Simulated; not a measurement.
# HfC: single points about a listed cell

Aim: see how energy, forces, stress and gap of HfC answer to further strains and shifts, swapped elements, distortions that keep the symmetry. Nothing is relaxed unless a step says so.

Program: an electronic-structure code. Level of theory: DFT PBE, scalar-relativistic, plane waves, PAW. These are calculated values, not measurements.

### 1 The system as given

It takes space group P6_3/mmc (No. 194, hexagonal). Conventional cell: a = 3.343 Å, b = 3.343 Å, c = 5.203 Å, α = 90.00°, β = 90.00°, γ = 120.00°. Around Hf (site symmetry -6m2) lie 6 C at 2.33 Å. C (site symmetry -3m) has 6 Hf at 2.33 Å as nearest neighbours.

Coordinates:

```xyz
4
Lattice="3.3429 0.0000 0.0000 -1.6714 2.8950 0.0000 0.0000 0.0000 5.2027" Properties=species:S:1:pos:R:3 pbc="T T T"
Hf    1.6714    0.9650    3.9020
Hf    0.0000    1.9300    1.3007
C     0.0000    0.0000    0.0000
C     0.0000    0.0000    2.6014
```

The structure comes from the Materials Project (structure only).

### 2 A change within a subgroup

The change: strain xx, yy, zz, yz, xz, xy = +0.5, +0.5, +2.0, +0.0, +0.0, +0.0 %; atoms moved by 0.25 Å root mean square, at most 0.25 Å.

input.yaml reads:

```yaml
crystal:
  lattice:
    - [3.3586778095, 0.0, 0.0]
    - [-1.6793389047, 2.9087003061, 0.0]
    - [0.0, 0.0, 5.3053635472]
  atoms:
    - { symbol: Hf, position: [0.66666667, 0.33333333, 0.7980518437] }
    - { symbol: Hf, position: [0.33333333, 0.66666667, 0.2980518437] }
    - { symbol: C, position: [0.0, 0.0, -0.0480518437] }
    - { symbol: C, position: [0.0, 0.0, 0.4519481563] }
basis:
  ecutwfc: 420
kpoints:
  mp_grid: { grid: [12, 12, 8] }
hamiltonian:
  xc: pbe
scf:
  occupations: { method: gaussian, width: 0.1 }
output:
  forces: true
  stress: true
  eigenvalues: true
  populations: true
```

The log of the run (excerpt; [...] marks lines left out):

```text
Warning: RAYON_NUM_THREADS=1 ignored (pool sized by the plan → 1); use --threads N
[...]
Pseudopotentials: kind: paw
Pseudopotential: Hf, paw, valence charge 26, recommended cutoff 420 eV (normal), Hf.paw
Pseudopotential: C, paw, valence charge 4, recommended cutoff 420 eV (normal), C.paw
Functional definition: PBE
[...]
Crystal: 4 atoms, lattice volume = 51.830 Å³
Basis set: ecut = 420 eV, 1001 PW (Γ), exchange–correlation on 48×48×72 points (8 copies of the dense FFT grid, shifted against one another)
Bands: 36, of which v1, the nominal top of the filled ones, is band 30 counted from 1 (29 counted from 0)
Symmetry: 12 space group operations
Space group: P63mc (ITA 186), of the structure as read, at distance tolerance 3.7e-5 Å
k-points: 95 of 1152 (time reversal used)
[...]
SCF iter   1: F=—  HF=-31946.022581 eV  |F-HF|=—  |Δ(HF+E_count)|=         —  Δρ=7.52e-3  dr2=2.90e-2  ethr=1.77e-3  ⟨swp⟩=4.8  Hψ=10769  notcnv=0
[...]
SCF iter   7: F=-31946.015075 eV  HF=-31946.015075 eV  |F-HF|=1.15e-8  |Δ(HF+E_count)|=   8.28e-8  Δρ=8.97e-6  dr2=3.59e-8  ethr=1.67e-10  ⟨swp⟩=9.0  Hψ=17662  notcnv=0
[...]
SCF converged after 7 iterations
Free energy (F): -31946.015075 eV
[...]
E sigma→0 (E₀):  -31946.014140 eV
Entropy (-TS):   -0.001869 eV (-0.467 meV/atom)
Fermi energy:    19.694165 eV
[...]
--- Forces (eV/Å), atoms counted from 1 ---
  atom   1  Hf     0.00000000    -0.00000000    -3.30495325
  atom   2  Hf    -0.00000000     0.00000000    -3.30495325
  atom   3  C     -0.00000000     0.00000000     3.30491888
  atom   4  C      0.00000000    -0.00000000     3.30491888
[...]
--- Stress (GPa, compression-positive) ---
       11.878598      -0.000000      -0.000000
        0.000000      11.878598       0.000000
        0.000000       0.000000      11.563388
  P = ⅓ Tr σ = 11.7735 GPa (117.735 kbar)
--- Band table (eV; the first three rows and the last of 95) ---
[...]
--- Löwdin populations: 4 sites ---
  site symbol       q [e]
     0     Hf     25.3180
     1     Hf     25.3180
     2      C      4.6386
     3      C      4.6386
  spilling = 0.001447 (of n_electrons = 60.000000)
```

Wall time 29 s (1 thread of an Arm CPU, shared host); peak memory 0.38 GiB.

By site:

| atom | Löwdin electrons |
| --- | --- |
| Hf1 | 25.32 |
| Hf2 | 25.32 |
| C3 | 4.64 |
| C4 | 4.64 |

Sizes of the forces (eV/Å): Hf1 3.30, Hf2 3.30, C3 3.30, C4 3.30.

### 3 A distortion of lower symmetry

The change: strain xx, yy, zz, yz, xz, xy = +6.0, +9.1, -1.5, +2.2, +3.7, -2.7 %; atoms moved by 0.15 Å root mean square, at most 0.17 Å.

input.yaml reads:

```yaml
crystal:
  lattice:
    - [3.5432040157, -0.0898562395, 0.1247891898]
    - [-1.8494197939, 3.2032648729, -7.1957e-06]
    - [0.1942173136, 0.1121184867, 5.1269624842]
  atoms:
    - { symbol: Hf, position: [0.7128429128, 0.3564214514, 0.7580988044] }
    - { symbol: Hf, position: [0.2900648251, 0.6450324176, 0.2287302228] }
    - { symbol: C, position: [0.0470204916, 0.0235102458, 0.0100433648] }
    - { symbol: C, position: [-0.0499282295, -0.0249641147, 0.503127608] }
basis:
  ecutwfc: 420
kpoints:
  mp_grid: { grid: [12, 12, 8] }
hamiltonian:
  xc: pbe
scf:
  occupations: { method: gaussian, width: 0.1 }
output:
  forces: true
  stress: true
  eigenvalues: true
```

The log of the run (excerpt; [...] marks lines left out):

```text
Warning: 1 symmetry operations that the atoms keep within the bar at which the run's group was sought (crystal.symmetry.tolerance 1.0e-5, or twice it) were not taken beside the 1 unitary ones that the detection took (of a slab, those that keep its plane). If the more symmetric cell is [...]
Warning: RAYON_NUM_THREADS=1 ignored (pool sized by the plan → 1); use --threads N
[...]
[... 4 set-up lines as earlier in the session ...]
[...]
Crystal: 4 atoms, lattice volume = 57.235 Å³
Basis set: ecut = 420 eV, 1121 PW (Γ), exchange–correlation on 48×50×72 points (8 copies of the dense FFT grid, shifted against one another)
Bands: 36, of which v1, the nominal top of the filled ones, is band 30 counted from 1 (29 counted from 0)
Symmetry: 1 space group operations
Space group: P1 (ITA 1), of the structure as read, at distance tolerance 3.9e-5 Å
k-points: 580 of 1152 (time reversal used)
[...]
SCF iter   1: F=—  HF=-31946.025124 eV  |F-HF|=—  |Δ(HF+E_count)|=         —  Δρ=5.65e-3  dr2=1.80e-2  ethr=1.77e-3  ⟨swp⟩=3.4  Hψ=63808  notcnv=0
[...]
SCF iter   8: F=-31946.022770 eV  HF=-31946.022770 eV  |F-HF|=7.45e-8  |Δ(HF+E_count)|=   4.84e-8  Δρ=6.18e-6  dr2=4.09e-8  ethr=1.67e-10  ⟨swp⟩=8.9  Hψ=93490  notcnv=0
[...]
SCF converged after 8 iterations
Free energy (F): -31946.022770 eV
[...]
E sigma→0 (E₀):  -31946.020940 eV
Entropy (-TS):   -0.003660 eV (-0.915 meV/atom)
Fermi energy:    18.063234 eV
[...]
--- Forces (eV/Å), atoms counted from 1 ---
  atom   1  Hf    -0.78010813    -0.45037449    -1.01735324
  atom   2  Hf     1.18983014     0.68696258     1.56579777
  atom   3  C     -0.88337024    -0.51004349    -0.40714498
  atom   4  C      0.47363437     0.27344741    -0.14132697
[...]
--- Stress (GPa, compression-positive) ---
      -22.709350       7.646654      -5.298310
        7.646654     -31.537135      -3.058446
       -5.298309      -3.058445      -4.791120
  P = ⅓ Tr σ = -19.6792 GPa (-196.792 kbar)
--- Band table (eV; the first three rows and the last of 580) ---
[...]
```

Run time: 3.1 min. Hardware: 1 thread of an Arm CPU, shared host; peak memory 1 GiB.

### 4 Substitution of an element, cell strained: Hf → W, first probe

What differs from the listed cell: W takes all sites of Hf, and lengths are scaled by 0.969 as a first guess of the size; strain xx, yy, zz, yz, xz, xy = +4.0, +4.0, -5.0, +0.0, +0.0, +0.0 %.

input.yaml reads:

```yaml
crystal:
  lattice:
    - [3.3698391199, 0.0, 0.0]
    - [-1.6849195599, 2.9183662844, 0.0]
    - [0.0, 0.0, 4.7910006477]
  atoms:
    - { symbol: W, position: [0.66666667, 0.33333333, 0.75] }
    - { symbol: W, position: [0.33333333, 0.66666667, 0.25] }
    - { symbol: C, position: [0.0, 0.0, 0.0] }
    - { symbol: C, position: [0.0, 0.0, 0.5] }
basis:
  ecutwfc: 420
kpoints:
  mp_grid: { grid: [6, 6, 4] }
hamiltonian:
  xc: pbe
scf:
  occupations: { method: gaussian, width: 0.1 }
output:
  forces: true
  stress: true
  eigenvalues: true
```

The log of the run (excerpt; [...] marks lines left out):

```text
Warning: RAYON_NUM_THREADS=1 ignored (pool sized by the plan → 1); use --threads N
[...]
[... 1 set-up line as earlier in the session ...]
Pseudopotential: W, paw, valence charge 14, recommended cutoff 420 eV (normal), W.paw
[... 2 set-up lines as earlier in the session ...]
[...]
Crystal: 4 atoms, lattice volume = 47.117 Å³
Basis set: ecut = 420 eV, 917 PW (Γ), exchange–correlation on 48×48×72 points (8 copies of the dense FFT grid, shifted against one another)
Bands: 22, of which v1, the nominal top of the filled ones, is band 18 counted from 1 (17 counted from 0)
Symmetry: 24 space group operations
Space group: P63/mmc (ITA 194), of the structure as read, at distance tolerance 3.6e-5 Å
k-points: 21 of 144
[...]
SCF iter   1: F=—  HF=-21268.515925 eV  |F-HF|=—  |Δ(HF+E_count)|=         —  Δρ=6.65e-3  dr2=1.22e-2  ethr=1.77e-3  ⟨swp⟩=4.8  Hψ=2072  notcnv=0
[...]
SCF iter   6: F=-21268.514632 eV  HF=-21268.514632 eV  |F-HF|=8.77e-10  |Δ(HF+E_count)|=   7.49e-9  Δρ=3.65e-6  dr2=3.39e-9  ethr=2.78e-10  ⟨swp⟩=5.0  Hψ=1729  notcnv=0
[...]
SCF converged after 6 iterations
Free energy (F): -21268.514632 eV
[...]
E sigma→0 (E₀):  -21268.504656 eV
Entropy (-TS):   -0.019952 eV (-4.988 meV/atom)
Fermi energy:    19.169775 eV
[...]
--- Forces (eV/Å), atoms counted from 1 ---
  atom   1  W     -0.00000000    -0.00000000     0.00000000
  atom   2  W      0.00000000     0.00000000     0.00000000
  atom   3  C      0.00000000     0.00000000     0.00000000
  atom   4  C      0.00000000     0.00000000     0.00000000
[...]
--- Stress (GPa, compression-positive) ---
      -44.219852       0.000000       0.000000
        0.000000     -44.219852       0.000000
        0.000000       0.000000      -1.338802
  P = ⅓ Tr σ = -29.9262 GPa (-299.262 kbar)
--- Band table (eV; the first three rows and the last of 21) ---
[... band rows left out ...]
[...]
```

It took 2 s on 1 thread of an Arm CPU, shared host; peak memory 0.29 GiB.

### 5 Substitution of an element, cell strained: Hf → W

Changes to input.yaml since step 4:

```diff
@@ -13,3 +13,3 @@
 kpoints:
-  mp_grid: { grid: [6, 6, 4] }
+  mp_grid: { grid: [15, 15, 10] }
 hamiltonian:
```

The log of the run (excerpt; [...] marks lines left out):

```text
Warning: RAYON_NUM_THREADS=1 ignored (pool sized by the plan → 1); use --threads N
[...]
[... 4 set-up lines as earlier in the session ...]
[...]
Crystal: 4 atoms, lattice volume = 47.117 Å³
Basis set: ecut = 420 eV, 917 PW (Γ), exchange–correlation on 48×48×72 points (8 copies of the dense FFT grid, shifted against one another)
Bands: 22, of which v1, the nominal top of the filled ones, is band 18 counted from 1 (17 counted from 0)
[... 2 set-up lines as earlier in the session ...]
k-points: 162 of 2250
[...]
SCF iter   1: F=—  HF=-21268.557730 eV  |F-HF|=—  |Δ(HF+E_count)|=         —  Δρ=6.51e-3  dr2=1.18e-2  ethr=1.77e-3  ⟨swp⟩=4.8  Hψ=16051  notcnv=0
[...]
SCF iter   6: F=-21268.556981 eV  HF=-21268.556981 eV  |F-HF|=5.89e-10  |Δ(HF+E_count)|=  1.60e-10  Δρ=4.02e-6  dr2=4.25e-9  ethr=2.78e-10  ⟨swp⟩=4.8  Hψ=13109  notcnv=0
[...]
SCF converged after 6 iterations
Free energy (F): -21268.556981 eV
[...]
E sigma→0 (E₀):  -21268.549443 eV
Entropy (-TS):   -0.015075 eV (-3.769 meV/atom)
Fermi energy:    19.183021 eV
[...]
--- Forces (eV/Å), atoms counted from 1 ---
  atom   1  W     -0.00000000    -0.00000000     0.00000000
  atom   2  W      0.00000000     0.00000000     0.00000000
  atom   3  C     -0.00000000     0.00000000     0.00000000
  atom   4  C     -0.00000000    -0.00000000     0.00000000
[...]
--- Stress (GPa, compression-positive) ---
      -44.923410       0.000000       0.000000
        0.000000     -44.923410       0.000000
        0.000000       0.000000      -0.774548
  P = ⅓ Tr σ = -30.2071 GPa (-302.071 kbar)
--- Band table (eV; the first three rows and the last of 162) ---
[... band rows left out ...]
[...]
```

Wall time 11 s (1 thread of an Arm CPU, shared host); peak memory 0.4 GiB.

### 6 A distortion of lower symmetry

The change: strain xx, yy, zz, yz, xz, xy = -4.4, +2.5, +6.1, +0.0, +0.0, +6.0 %; atoms moved by 0.25 Å root mean square, at most 0.27 Å.

input.yaml reads:

```yaml
crystal:
  lattice:
    - [3.196348234, 0.2005719632, 0.0]
    - [-1.4244737015, 2.868398868, 0.0]
    - [0.0, 0.0, 5.5224207753]
  atoms:
    - { symbol: Hf, position: [0.5737281315, 0.2891199665, 0.75] }
    - { symbol: Hf, position: [0.2891199665, 0.5737281315, 0.25] }
    - { symbol: C, position: [0.068575951, 0.068575951, 0.0] }
    - { symbol: C, position: [0.068575951, 0.068575951, 0.5] }
basis:
  ecutwfc: 420
kpoints:
  mp_grid: { grid: [12, 12, 8] }
hamiltonian:
  xc: pbe
scf:
  occupations: { method: gaussian, width: 0.1 }
output:
  forces: true
  stress: true
  eigenvalues: true
  populations: true
```

The log of the run (excerpt; [...] marks lines left out):

```text
Warning: crystal.lattice, of which some number shows no typed digit to judge by, misses the space group found at crystal.symmetry.tolerance 1.0e-5 by more than rounding, which is why this is a warning: the operation that it misses by the most changes a squared length by the fraction [...]
Warning: RAYON_NUM_THREADS=1 ignored (pool sized by the plan → 1); use --threads N
[...]
[... 4 set-up lines as earlier in the session ...]
[...]
Crystal: 4 atoms, lattice volume = 52.210 Å³
Basis set: ecut = 420 eV, 1019 PW (Γ), exchange–correlation on 48×48×80 points (8 copies of the dense FFT grid, shifted against one another)
Bands: 36, of which v1, the nominal top of the filled ones, is band 30 counted from 1 (29 counted from 0)
Symmetry: 4 space group operations
Space group: Ama2 (ITA 40), of the structure as read, at distance tolerance 3.7e-5 Å
[...]
SCF iter   8: F=-31944.319071 eV  HF=-31944.319071 eV  |F-HF|=7.82e-10  |Δ(HF+E_count)|=   2.65e-8  Δρ=3.62e-6  dr2=6.28e-9  ethr=1.67e-10  ⟨swp⟩=8.4  Hψ=34054  notcnv=0
[...]
SCF converged after 8 iterations
Free energy (F): -31944.319071 eV
[...]
E sigma→0 (E₀):  -31944.314265 eV
Entropy (-TS):   -0.009613 eV (-2.403 meV/atom)
Fermi energy:    19.415604 eV
[...]
--- Forces (eV/Å), atoms counted from 1 ---
  atom   1  Hf     4.39315796     2.37561174     0.00000000
  atom   2  Hf    -0.13923948     4.99239225     0.00000000
  atom   3  C     -2.12694333    -3.68397445     0.00000000
  atom   4  C     -2.12694333    -3.68397445    -0.00000000
[...]
--- Stress (GPa, compression-positive) ---
       14.145470      -8.501075       0.000000
       -8.501075       4.329272       0.000000
        0.000000       0.000000      29.495406
  P = ⅓ Tr σ = 15.9900 GPa (159.900 kbar)
--- Band table (eV; the first three rows and the last of 215) ---
[...]
--- Löwdin populations: 4 sites ---
  site symbol       q [e]
     0     Hf     25.2999
     1     Hf     25.2999
     2      C      4.6566
     3      C      4.6566
  spilling = 0.001450 (of n_electrons = 60.000000)
```

Run time: 71 s. Hardware: 1 thread of an Arm CPU, shared host; peak memory 0.52 GiB.

By site:

| atom | Löwdin electrons |
| --- | --- |
| Hf1 | 25.30 |
| Hf2 | 25.30 |
| C3 | 4.66 |
| C4 | 4.66 |

### 7 A distortion that keeps the symmetry

The change: strain xx, yy, zz, yz, xz, xy = -3.2, -3.2, +2.8, +0.0, +0.0, +0.0 %.

input.yaml reads:

```yaml
crystal:
  lattice:
    - [3.2369640565, 0.0, 0.0]
    - [-1.6184820282, 2.8032931041, 0.0]
    - [0.0, 0.0, 5.3500548605]
  atoms:
    - { symbol: Hf, position: [0.66666667, 0.33333333, 0.75] }
    - { symbol: Hf, position: [0.33333333, 0.66666667, 0.25] }
    - { symbol: C, position: [0.0, 0.0, 0.0] }
    - { symbol: C, position: [0.0, 0.0, 0.5] }
basis:
  ecutwfc: 420
kpoints:
  mp_grid: { grid: [15, 15, 8] }
hamiltonian:
  xc: pbe
scf:
  occupations: { method: gaussian, width: 0.1 }
output:
  forces: true
  stress: true
  eigenvalues: true
```

The log of the run (excerpt; [...] marks lines left out):

```text
Warning: RAYON_NUM_THREADS=1 ignored (pool sized by the plan → 1); use --threads N
[...]
[... 4 set-up lines as earlier in the session ...]
[...]
Crystal: 4 atoms, lattice volume = 48.547 Å³
Basis set: ecut = 420 eV, 965 PW (Γ), exchange–correlation on 48×48×72 points (8 copies of the dense FFT grid, shifted against one another)
Bands: 36, of which v1, the nominal top of the filled ones, is band 30 counted from 1 (29 counted from 0)
[... 2 set-up lines as earlier in the session ...]
k-points: 135 of 1800
[...]
SCF iter   1: F=—  HF=-31947.402601 eV  |F-HF|=—  |Δ(HF+E_count)|=         —  Δρ=9.74e-3  dr2=2.66e-2  ethr=1.77e-3  ⟨swp⟩=4.6  Hψ=15226  notcnv=0
[...]
SCF iter   7: F=-31947.399190 eV  HF=-31947.399190 eV  |F-HF|=2.39e-8  |Δ(HF+E_count)|=   7.89e-8  Δρ=6.91e-6  dr2=1.48e-8  ethr=1.67e-10  ⟨swp⟩=10.5  Hψ=26846  notcnv=0
[...]
SCF converged after 7 iterations
Free energy (F): -31947.399190 eV
[...]
E sigma→0 (E₀):  -31947.397444 eV
Entropy (-TS):   -0.003493 eV (-0.873 meV/atom)
Fermi energy:    21.283957 eV
[...]
--- Forces (eV/Å), atoms counted from 1 ---
  atom   1  Hf    -0.00000000    -0.00000000     0.00000000
  atom   2  Hf     0.00000000     0.00000000     0.00000000
  atom   3  C     -0.00000000     0.00000000     0.00000000
  atom   4  C     -0.00000000     0.00000000     0.00000000
[...]
--- Stress (GPa, compression-positive) ---
       12.336580      -0.000000       0.000000
        0.000000      12.336580       0.000000
        0.000000       0.000000       1.436619
  P = ⅓ Tr σ = 8.7033 GPa (87.033 kbar)
--- Band table (eV; the first three rows and the last of 135) ---
[...]
```

It took 18 s on 1 thread of an Arm CPU, shared host; peak memory 0.44 GiB.

### 8 All points side by side

| step | case | energy (meV/atom) | pressure (GPa) | largest force (eV/Å) | gap on the mesh (eV) |
| --- | --- | --- | --- | --- | --- |
| 2 | a change within a subgroup | +0.0 | 11.8 | 3.30 | 0.00 |
| 3 | a distortion of lower symmetry | -1.7 | -19.7 | 2.08 | 0.00 |
| 5 | substitution of an element, cell strained: Hf → W | n/a | -30.2 | 0.00 | 0.00 |
| 6 | a distortion of lower symmetry | +425.0 | 16.0 | 4.99 | 0.00 |
| 7 | a distortion that keeps the symmetry | -345.8* | 8.7 | 0.00 | 0.00 |

Energies are counted from step 2, with the smearing taken to zero; a star marks another k mesh, which can shift energies by itself, so starred rows don't rank against the others. Other atoms or functionals have another zero of energy (n/a). A gap of 0.00 means none on the mesh at this level.

**Reading.** Among the distorted cells of the listed formula and level the largest force, 4.99 eV/Å, comes in step 6, shared by 2 atoms. The distorted cells of the listed formula and level show no gap on the mesh. Spin-orbit coupling is left out for Hf, W.
